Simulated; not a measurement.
# Sr2MgH6 (P-3m1): SCF with some post-processing from a Python script

Aim: an SCF with some post-processing, for Sr2MgH6 (P-3m1), run from a script.

Computed with the Python package of the program. Level of theory: DFT PBEsol, plane waves, PAW.

## Step 1: The structure

Symmetry: P-3m1, No. 164, trigonal system. The conventional cell has a = 5.475 Å, b = 5.475 Å, c = 4.188 Å, α = 90.00°, β = 90.00°, γ = 120.00°. Sr (site symmetry 3m) has 12 H at 2.56 to 2.74 Å as nearest neighbours. Around Mg (site symmetry -3m) lie 6 H at 1.94 Å. H (site symmetry m) is surrounded by 1 Mg at 1.94 Å and 4 Sr at 2.56 to 2.74 Å.

No structure file is read: the coordinates are typed or built in the script.

## Step 2: The script

Contents of sr2mgh6.py:

```python
"""One SCF of Sr2MgH6 and its post-processing."""

from dataclasses import dataclass
from pathlib import Path
import warnings

import dft as az
import numpy as np
from pymatgen.core import Structure
from scipy.ndimage import map_coordinates


@dataclass
class Settings:
    kspacing: float = 0.44


opts = Settings()


def main() -> None:
    warnings.simplefilter("ignore", az.DeckWarning)

    lattice = az.Lattice.of(
        (5.475438, 0.0, 0.0),
        (-2.737719, 4.741869, 0.0),
        (0.0, 0.0, 4.188468),
    )
    sites = [
        ("Sr", (2 / 3, 1 / 3, 0.263533)),
        ("Sr", (1 / 3, 2 / 3, 0.736467)),
        ("Mg", (0.0, 0.0, 0.0)),
        ("H", (0.823459, 0.646919, 0.765248)),
        ("H", (0.823459, 0.176541, 0.765248)),
        ("H", (0.353081, 0.176541, 0.765248)),
        ("H", (0.176541, 0.353081, 0.234752)),
        ("H", (0.176541, 0.823459, 0.234752)),
        ("H", (0.646919, 0.823459, 0.234752)),
    ]
    xtal = az.Crystal(lattice=lattice)
    for symbol, position in sites:
        xtal = xtal.atom(symbol, position)

    setup = (
        xtal.calculation()
        .functional(az.Functional.PBESOL)
        .kpoints(spacing=opts.kspacing)
        .occupations(az.OccupationsMethod.FIXED)
        .density()
        .potential()
        .electron_localization_function()
        .output_files(volumetric_format="npy")
        .band_table()
    )
    outcome = setup.run()
    r = outcome.report

    energy = r["free_energy_ev"]
    print("Sr2MgH6: {:.6f} eV = {:.6f} Ry = {:.6f} Ha".format(energy, energy / 13.605693, energy / 27.211386))
    print("Fermi level {:.4f} eV, {} k-points, {} symmetry operations".format(r["fermi_energy_ev"], r["n_kpoints"], r["n_symmetry_ops"]))

    folder = Path(outcome.write_results("fields"))
    print("densities in e/A^3, potentials in eV, ELF without unit")
    for name in sorted(p.name for p in folder.glob("*.npy")):
        field = np.load(folder / name)
        print(f"{name:16s} {str(field.shape):16s} min {field.min():10.4f}  mean {field.mean():10.4f}  max {field.max():10.4f}")

    table = np.array(r["eigenvalues_ev"]) - r["fermi_energy_ev"]
    filling = np.array(r["occupations"])
    weights = np.tile(r["kweights"], len(table) // len(r["kweights"]))
    print("band   lowest  highest (eV from E_F)  electrons")
    for band in range(table.shape[1]):
        if table[:, band].max() > -8:
            print(f"{band + 1:4d} {table[:, band].min():8.3f} {table[:, band].max():8.3f} {weights @ filling[:, band]:18.4f}")
    print("electrons counted from the table:", round(float(weights @ filling.sum(axis=1)), 5))

    final = Structure(outcome.lattice.cell_ang, [s.symbol for s in outcome.lattice.sites], [s.position_frac for s in outcome.lattice.sites])
    # count neighbours out to a fixed multiple of the shortest distance
    for index, (site, neighbours) in enumerate(zip(final, final.get_all_neighbors(5.5))):
        first = min(n.nn_distance for n in neighbours)
        shell = [n for n in neighbours if n.nn_distance < 1.2 * first]
        mean = sum(n.nn_distance for n in shell) / len(shell)
        print(f"atom {index} {site.specie.symbol}: {len(shell)} neighbours within 1.2 of the shortest distance, mean {mean:.3f} A")

    # direct or indirect, as far as the mesh can tell
    levels = np.array(r["eigenvalues_ev"])
    filled = round(r["n_electrons"] / 2)
    top, bottom = levels[:, filled - 1], levels[:, filled]
    print("top of band", filled, "at k =", r["kpoints_frac"][top.argmax()], f"{top.max():.4f} eV")
    print("bottom of band", filled + 1, "at k =", r["kpoints_frac"][bottom.argmin()], f"{bottom.min():.4f} eV")
    print(f"gap by band count {bottom.min() - top.max():.3f} eV, least direct gap {(bottom - top).min():.3f} eV")

    # smooth valence density along the shortest bond of atom 0
    rho = outcome.density()
    total = sum(channel.density_e_per_ang3 for channel in rho.channels[:2])
    grid_cell = np.asarray(rho.fft_grid_basis) @ outcome.lattice.cell_ang
    partner = min(final.get_neighbors(final[0], 5.0), key=lambda n: n.nn_distance)
    line = np.linspace(final[0].coords, partner.coords, 11)
    points = (line @ np.linalg.inv(grid_cell)) * rho.dims
    values = map_coordinates(total, points.T, order=3, mode="grid-wrap")
    print(f"from {final[0].specie} to {partner.specie}, {partner.nn_distance:.3f} A")
    for t, value in zip(np.linspace(0, partner.nn_distance, 11), values):
        print(f"{t:7.3f} A  {value:9.4f} e/A^3")


if __name__ == "__main__":
    main()
```

## Step 3: The calls as engine input

The package turns the script's settings into the engine's input:

```yaml
crystal:
  lattice:
    - [5.475438, 0.0, 0.0]
    - [-2.737719, 4.741869, 0.0]
    - [0.0, 0.0, 4.188468]
  atoms:
    - { symbol: Sr, position: [0.6666666666666666, 0.3333333333333333, 0.263533] }
    - { symbol: Sr, position: [0.3333333333333333, 0.6666666666666666, 0.736467] }
    - { symbol: Mg, position: [0.0, 0.0, 0.0] }
    - { symbol: H, position: [0.823459, 0.646919, 0.765248] }
    - { symbol: H, position: [0.823459, 0.176541, 0.765248] }
    - { symbol: H, position: [0.353081, 0.176541, 0.765248] }
    - { symbol: H, position: [0.176541, 0.353081, 0.234752] }
    - { symbol: H, position: [0.176541, 0.823459, 0.234752] }
    - { symbol: H, position: [0.646919, 0.823459, 0.234752] }
kpoints:
  mp_grid:
    kspacing: 0.44
hamiltonian:
  xc: pbesol
scf:
  occupations:
    method: fixed
output:
  write_density: true
  write_potential: true
  volumetric_format: npy
  elf: true
  eigenvalues: true
```

## Step 4: Running it

On the command line:

```sh
> python sr2mgh6.py
```

Log:

```text
Sr2MgH6: -8994.559957 eV = -661.087969 Ry = -330.543985 Ha
Fermi level 5.3452 eV, 13 k-points, 12 symmetry operations
densities in e/A^3, potentials in eV, ELF without unit
elf.npy          (40, 40, 30)     min     0.0125  mean     0.3796  max     0.9999
rho.npy          (40, 40, 30)     min     0.0256  mean     0.3310  max    31.3996
v_es.npy         (40, 40, 30)     min  -176.6882  mean     1.2501  max    10.2578
v_tot.npy        (40, 40, 30)     min  -209.7758  mean    -7.9825  max     4.5503
band   lowest  highest (eV from E_F)  electrons
  13   -6.226   -3.908             2.0000
  14   -4.307   -2.563             2.0000
  15   -3.245   -2.235             2.0000
  16   -2.505   -1.668             2.0000
  17   -2.012   -0.376             2.0000
  18   -1.783    0.000             2.0000
  19    2.522    4.937             0.0000
  20    2.988    4.937             0.0000
  21    3.644    4.940             0.0000
  22    3.941    5.541             0.0000
  23    4.321    6.636             0.0000
  24    4.887    6.708             0.0000
  25    5.550    7.023             0.0000
  26    6.069    7.214             0.0000
  27    6.137    7.718             0.0000
electrons counted from the table: 36.0
atom 0 Sr: 12 neighbours within 1.2 of the shortest distance, mean 2.655 A
atom 1 Sr: 12 neighbours within 1.2 of the shortest distance, mean 2.655 A
atom 2 Mg: 6 neighbours within 1.2 of the shortest distance, mean 1.942 A
atom 3 H: 1 neighbours within 1.2 of the shortest distance, mean 1.942 A
atom 4 H: 1 neighbours within 1.2 of the shortest distance, mean 1.942 A
atom 5 H: 1 neighbours within 1.2 of the shortest distance, mean 1.942 A
atom 6 H: 1 neighbours within 1.2 of the shortest distance, mean 1.942 A
atom 7 H: 1 neighbours within 1.2 of the shortest distance, mean 1.942 A
atom 8 H: 1 neighbours within 1.2 of the shortest distance, mean 1.942 A
top of band 18 at k = [0.0, -0.5, 0.0] 5.3452 eV
bottom of band 19 at k = [0.0, 0.0, 0.0] 7.8669 eV
gap by band count 2.522 eV, least direct gap 2.945 eV
from Sr to H, 2.563 A
  0.000 A     1.0585 e/A^3
  0.256 A     2.1209 e/A^3
  0.513 A     2.6713 e/A^3
  0.769 A     1.5024 e/A^3
  1.025 A     0.5072 e/A^3
  1.281 A     0.1769 e/A^3
  1.538 A     0.1387 e/A^3
  1.794 A     0.2195 e/A^3
  2.050 A     0.4564 e/A^3
  2.306 A     1.0618 e/A^3
  2.563 A     1.8214 e/A^3
```

Wall time 3.5 s (1 thread of Arm Neoverse V2, shared host); peak memory 0.43 GiB.

## Step 5: What the engine kept of the run

From the engine's report, whether the script printed it or not:

```
                                                                  item        value
                                                     SCF cycles in all            6
                                                       k-points solved           13
                                                           plane waves         2107
                                                                 bands           27
                                                     valence electrons           36
                                                      free energy (eV)  -8994.55996
                                                      Fermi level (eV)        5.345
lowest empty less highest filled level on the mesh, by band count (eV)        2.522
```

## Step 6: Real-space pictures

Density in a lattice plane of the grid's cell (edges 5.48 and 5.48 Å, at 0.235 of the third edge), which holds Sr and H.

Values in e/Å³, 12 rows by 12 columns:
```
0.10 0.19 0.46 0.52 0.22 0.09 0.09 0.23 0.54 0.44 0.19 0.10
0.14 0.46 1.48 0.65 0.17 0.09 0.17 0.71 1.43 0.44 0.14 0.08
0.18 0.52 0.65 0.24 0.09 0.09 0.24 0.65 0.52 0.18 0.08 0.08
0.15 0.22 0.17 0.09 0.06 0.09 0.17 0.22 0.15 0.09 0.07 0.09
0.09 0.09 0.09 0.09 0.09 0.08 0.09 0.09 0.13 0.22 0.21 0.12
0.07 0.09 0.17 0.24 0.17 0.09 0.07 0.22 0.81 1.34 0.82 0.22
0.09 0.23 0.71 0.65 0.22 0.09 0.22 1.36 2.55 2.69 1.34 0.22
0.15 0.54 1.43 0.52 0.15 0.13 0.81 2.55 1.65 2.69 0.86 0.13
0.18 0.44 0.44 0.18 0.09 0.22 1.34 2.69 2.69 1.34 0.22 0.09
0.14 0.19 0.14 0.08 0.07 0.21 0.82 1.34 0.86 0.22 0.07 0.08
0.10 0.10 0.08 0.08 0.09 0.12 0.22 0.22 0.13 0.09 0.08 0.08
0.10 0.10 0.14 0.18 0.15 0.09 0.07 0.09 0.15 0.18 0.14 0.10
```
Columns run along the first of these edges and rows up along the second, over one cell in 12 and 12 even steps from the bottom left corner. Atoms in the plane (fractional): Sr at (0.67, 0.33), H at (0.18, 0.35), H at (0.18, 0.82), H at (0.65, 0.82).

ELF in the same plane.

Values, 12 rows by 12 columns:
```
0.07 0.71 0.99 1.00 0.93 0.28 0.26 0.92 0.99 1.00 0.74 0.07
0.61 0.99 1.00 1.00 0.77 0.18 0.80 0.99 1.00 0.99 0.61 0.11
0.91 1.00 1.00 0.96 0.24 0.24 0.96 0.99 1.00 0.91 0.20 0.20
0.68 0.93 0.77 0.24 0.08 0.22 0.81 0.92 0.65 0.13 0.04 0.11
0.14 0.28 0.18 0.24 0.22 0.16 0.27 0.18 0.10 0.28 0.25 0.09
0.05 0.26 0.80 0.96 0.81 0.27 0.05 0.27 0.80 0.85 0.79 0.27
0.14 0.92 0.99 0.99 0.92 0.18 0.27 0.84 0.68 0.72 0.85 0.28
0.67 0.99 1.00 1.00 0.65 0.10 0.80 0.68 0.08 0.72 0.76 0.11
0.91 1.00 0.99 0.91 0.13 0.28 0.85 0.72 0.72 0.85 0.28 0.13
0.61 0.74 0.61 0.20 0.04 0.25 0.79 0.85 0.76 0.28 0.05 0.18
0.07 0.07 0.11 0.20 0.11 0.09 0.27 0.28 0.11 0.13 0.18 0.10
0.03 0.07 0.61 0.91 0.68 0.14 0.05 0.14 0.67 0.91 0.61 0.07
```
Columns run along the first of these edges and rows up along the second, over one cell in 12 and 12 even steps from the bottom left corner. Atoms in the plane (fractional): Sr at (0.67, 0.33), H at (0.18, 0.35), H at (0.18, 0.82), H at (0.65, 0.82).

Both are smooth fields of the valence electrons: close to the nuclei they are not physical.

Outside the cores ELF peaks at 1.00 at H.

## Step 7: Results

| quantity | value |
| --- | --- |
| free energy | -8994.5600 eV (-999.3956 eV/atom) |
| gap on the mesh | 2.52 eV |
| highest ELF outside the cores | 1.00, at H |

**Reading.** On the mesh the gap is 2.52 eV; the true edges may lie between its points. Semilocal functionals usually give gaps below the measured ones. Caveats:
- With fixed filling the reported Fermi level is the top filled level among the k-points of the SCF.
- The zero of the levels is a convention of the potentials, so an absolute Fermi energy is no work function.
- The fields are valence quantities on the plane-wave grid; their values near the nuclei depend on the potentials.
- This cell is a computed structure, which may not be the phase found in nature.
- Gaps and levels are Kohn-Sham values on a finite set of k-points, without spin-orbit coupling.
